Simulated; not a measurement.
**SrO (P6_3mc): all-electron LAPW single point**

Aim: an all-electron LAPW single point, for SrO (P6_3mc), run from a script.

All numbers are computed with an electronic-structure code, driven from Python. Level of theory: DFT PBEsol, all-electron LAPW.

## 1. The structure

Symmetry: P6_3mc, No. 186, hexagonal system. Conventional cell: a = 4.275 Å, b = 4.275 Å, c = 5.156 Å, α = 90.00°, β = 90.00°, γ = 120.00°. Around Sr (site symmetry 3m) lie 5 O at 2.47 to 2.58 Å. Around O (site symmetry 3m) lie 5 Sr at 2.47 to 2.58 Å.

The script holds or builds the structure itself.

## 2. Script

Contents of lapw_sro.py:

```python
"""SrO with all its electrons on LAPW."""

import dft as az

K_SPACING = 0.36
SMEARING = "Fixed"


def main() -> None:
    xtal = (
        az.Lattice.of([4.275466, 0.0, 0.0], [-2.137733, 3.702662, 0.0], [0.0, 0.0, 5.155595])
        .atom("Sr", [1 / 3, 2 / 3, 0.938128])
        .atom("Sr", [2 / 3, 1 / 3, 0.438128])
        .atom("O", [1 / 3, 2 / 3, 0.436872])
        .atom("O", [2 / 3, 1 / 3, 0.936872])
    )

    model = (
        xtal.calculation()
        .functional(az.Functional.PBESOL)
        .kpoints(spacing=K_SPACING)
        .occupations(SMEARING)  # whole-number filling, right only where there is a gap
        .pseudopotentials("all_electron", lapw=True, basis_error=0.0005)
        .band_table()  # levels at the mesh points
    )
    history = []
    out = model.session().plan().execute(on_event=lambda event: history.append(event["data"]["dr2_ev"]) if event["event"] == "scf_iter" else None)
    rep = out.report
    print("density residual by iteration (eV):", " ".join(f"{value:.1e}" for value in history[:40]))

    print(f"free energy      {rep['free_energy_ev']:.5f} eV")
    print(f"per atom         {rep['free_energy_ev'] / len(out.lattice.sites):.5f} eV")
    print(f"SCF iterations   {rep['n_iterations']}  (converged: {rep['converged']})")

    edges = rep.get("band_edges_ev")
    if edges:
        print(f"band edges on the mesh: {edges[0]:.3f} and {edges[1]:.3f} eV, gap {edges[1] - edges[0]:.3f} eV")
    else:
        print("no band edges reported (a metal, or a gap too narrow for this smearing); Fermi level", round(rep["fermi_energy_ev"], 3), "eV")

    fermi = rep["fermi_energy_ev"]
    print("levels less the Fermi level (eV) at the first k-points")
    for k, levels in list(zip(rep["kpoints_frac"], rep["eigenvalues_ev"]))[:4]:
        print("k = ({:.3f}, {:.3f}, {:.3f})".format(*k))
        print("   ", " ".join(f"{e - fermi:.3f}" for e in levels))

    print("doubts on the final state:", rep["published_state_doubts"] or "none")
    print("warnings:", sorted({n["data"]["kind"] for n in out.notices if n["data"].get("severity") in ("warning", "doubt")}) or "none")

    errors = rep["lapw_basis_errors"]
    print(f"estimated basis error {1000 * errors['total_ev_per_atom']:.3f} meV/atom, target {1000 * errors['basis_error_target_ev_per_atom']:.3f}")
    for sphere in errors["spheres"]:
        print(f"  {sphere['species']:2s} muffin-tin radius {sphere['muffin_tin_radius_ang']:.3f} A, core shells {sphere['core_shells']}")


if __name__ == "__main__":
    main()
```

## 3. Launch

Started as:

```
$ python lapw_sro.py
```

Output:

```text
density residual by iteration (eV): 8.1e+00 4.1e-01 1.1e+00 4.2e-01 4.1e-03 3.9e-03 2.9e-04 1.8e-05 2.6e-06 1.2e-07 3.3e-10
free energy      -177023.62615 eV
per atom         -44255.90654 eV
SCF iterations   11  (converged: True)
band edges on the mesh: 7.044 and 9.568 eV, gap 2.524 eV
levels less the Fermi level (eV) at the first k-points
k = (0.000, 0.000, 0.000)
    -324.195 -324.195 -246.797 -246.797 -246.797 -246.797 -246.794 -246.794 -118.997 -118.997 -118.997 -118.997 -118.996 -118.996 -118.996 -118.996 -118.991 -118.991 -32.215 -32.045 -14.911 -14.910 -14.786 -14.382 -14.382 -14.079 -14.079 -13.886 -1.039 -1.039 -0.871 -0.871 -0.316 0.000 [...]
k = (0.000, 0.000, 0.250)
    -324.195 -324.195 -246.797 -246.797 -246.797 -246.797 -246.794 -246.794 -118.997 -118.997 -118.997 -118.997 -118.996 -118.996 -118.996 -118.996 -118.991 -118.991 -32.189 -32.070 -15.494 -15.313 -14.337 -14.337 -14.123 -14.123 -13.965 -13.492 -1.078 -1.078 -0.953 -0.953 -0.778 -0.721 [...]
k = (0.000, 0.000, -0.500)
    -324.195 -324.195 -246.797 -246.797 -246.797 -246.797 -246.794 -246.794 -118.997 -118.997 -118.997 -118.997 -118.996 -118.996 -118.996 -118.996 -118.991 -118.991 -32.129 -32.129 -15.647 -15.647 -14.230 -14.230 -14.230 -14.230 -13.364 -13.364 -1.250 -1.250 -1.073 -1.073 -1.073 -1.073 [...]
k = (0.000, 0.200, 0.000)
    -324.195 -324.195 -246.797 -246.797 -246.797 -246.797 -246.794 -246.794 -118.997 -118.997 -118.997 -118.997 -118.996 -118.996 -118.996 -118.996 -118.991 -118.991 -32.194 -32.053 -15.480 -15.400 -14.710 -14.433 -14.076 -13.958 -13.773 -13.569 -1.226 -0.895 -0.801 -0.685 -0.345 -0.101 [...]
doubts on the final state: none
warnings: none
estimated basis error 0.252 meV/atom, target 0.500
  O  muffin-tin radius 1.190 A, core shells 1
  Sr muffin-tin radius 1.279 A, core shells 3
```

It took 43 s on 1 thread of Arm Neoverse N1, shared host; peak memory 0.38 GiB.

Lines on the test bed's own set-up are left out of the output.

## 4. Size and end state of the run

The report of the run holds:

| item | value |
| --- | --- |
| SCF cycles in all | 11 |
| k-points solved | 15 |
| plane waves | 745 |
| bands | 41 |
| valence electrons | 68 |
| free energy (eV) | -177023.62615 |
| Fermi level (eV) | 7.044 |
| lowest empty less highest filled level on the mesh, by band count (eV) | 2.524 |

## 5. Again, from the shell

Run from a file, the same calculation prints its log.

Contents of input.yaml:

```yaml
crystal:
  lattice:
    - [4.275466, 0.0, 0.0]
    - [-2.137733, 3.702662, 0.0]
    - [0.0, 0.0, 5.155595]
  atoms:
    - { symbol: Sr, position: [0.3333333333333, 0.6666666666667, 0.938128] }
    - { symbol: Sr, position: [0.6666666666667, 0.3333333333333, 0.438128] }
    - { symbol: O, position: [0.3333333333333, 0.6666666666667, 0.436872] }
    - { symbol: O, position: [0.6666666666667, 0.3333333333333, 0.936872] }
kpoints:
  mp_grid: { kspacing: 0.36 }
hamiltonian:
  xc: pbesol
  pseudopotentials: { kind: all_electron, lapw: { basis_error: 0.0005 } }
scf:
  occupations: { method: fixed }
output:
  eigenvalues: true
```

Started as:

```
$ dft run input.yaml --threads 1 --pin off --max-ram 3072MiB --backend cpu --events-out ev --progress --plain --runs-dir out
```

Output (excerpt; [...] marks lines left out):

```text
Warning: RAYON_NUM_THREADS=1 ignored (pool sized by the plan → 1); use --threads N
LAPW: plane waves up to 8.149 Å⁻¹, error target 5.0e-4 eV per atom; small_component_spin mean_spin; O in spheres of 1.190 Å, 6 of its electrons in bands, Dirac shells []; Sr in spheres of 1.279 Å, 28 of its electrons in bands, Dirac shells [] (how accurate: [...]
Pseudopotentials: kind: all_electron
Pseudopotential: Sr, LAPW, valence charge 28, lapw/all_electron/scalar/gaussian/Sr, Koelling and Harmon's equation, gaussian nucleus
Pseudopotential: O, LAPW, valence charge 6, lapw/all_electron/scalar/gaussian/O, Koelling and Harmon's equation, gaussian nucleus
Functional definition: PBEsol
[...]
davidson cushion auto → on  (no smearing: the cushion is to keep the highest requested band from converging to the state above it; pin scf.eigensolver.cushion to override)
Crystal: 4 atoms, lattice volume = 81.616 Å³
Basis set: ecut = 253.01275242920136 eV, 745 PW (Γ), exchange–correlation at level 2
Bands: 41, of which v1, the nominal top of the filled ones, is band 34 counted from 1 (33 counted from 0)
Symmetry: 12 space group operations
Space group: P63mc (ITA 186), of the structure as read, at distance tolerance 4.3e-5 Å
k-points: 15 of 100 (time reversal used)
[...]
SCF iter   1: F=—  HF=-177028.968382 eV  |F-HF|=—  |Δ(HF+E_count)|=         —  Δρ=7.33e-2  dr2=8.07e0  ethr=1.19e-2  ⟨swp⟩=2.0  Hψ=3904  notcnv=0
[...]
the basis was enlarged: its passes take 382.2 KiB over the memory plan, 1 of 1 planned eigensolver slots
[...]
SCF iter  11: F=-177023.626154 eV  HF=-177023.626154 eV  |F-HF|=1.16e-10  |Δ(HF+E_count)|=   3.77e-8  Δρ=4.73e-7  dr2=3.27e-10  ethr=1.70e-10  ⟨swp⟩=3.0  Hψ=1984  notcnv=0
[...]
SCF converged after 11 iterations
Free energy (F): -177023.626154 eV
[...]
E sigma→0 (E₀):  -177023.626154 eV
Fermi energy:    7.043995 eV
[...]
--- Band table (eV; the first three rows and the last of 15) ---
[...]
```

Run time: 43 s. Hardware: 1 thread of Arm Neoverse N1, shared host; peak memory 0.31 GiB.

Script and command line differ by 0.000 meV in the energy.

## 6. Results

| quantity | value |
| --- | --- |
| free energy | -177023.6262 eV (-44255.9065 eV/atom) |
| gap on the mesh | 2.52 eV |

**Reading.** On the mesh the gap is 2.52 eV; the true edges may lie between its points. Semilocal functionals usually give gaps below the measured ones. Caveats:
- All-electron totals depend on functional, relativistic treatment and basis; only differences at equal settings carry meaning.
- Along an axis with an odd division the mesh misses the point at one half; a gap read on a finite mesh is an upper bound on this functional's gap.
- Within a few hundredths of an angstrom the cell has the higher group P6_3/mmc; the lower one is a small distortion.
- The structure comes from a database of computed cells and needn't be a stable or known phase.
- Gaps and levels are Kohn-Sham values on a finite set of k-points, without spin-orbit coupling.
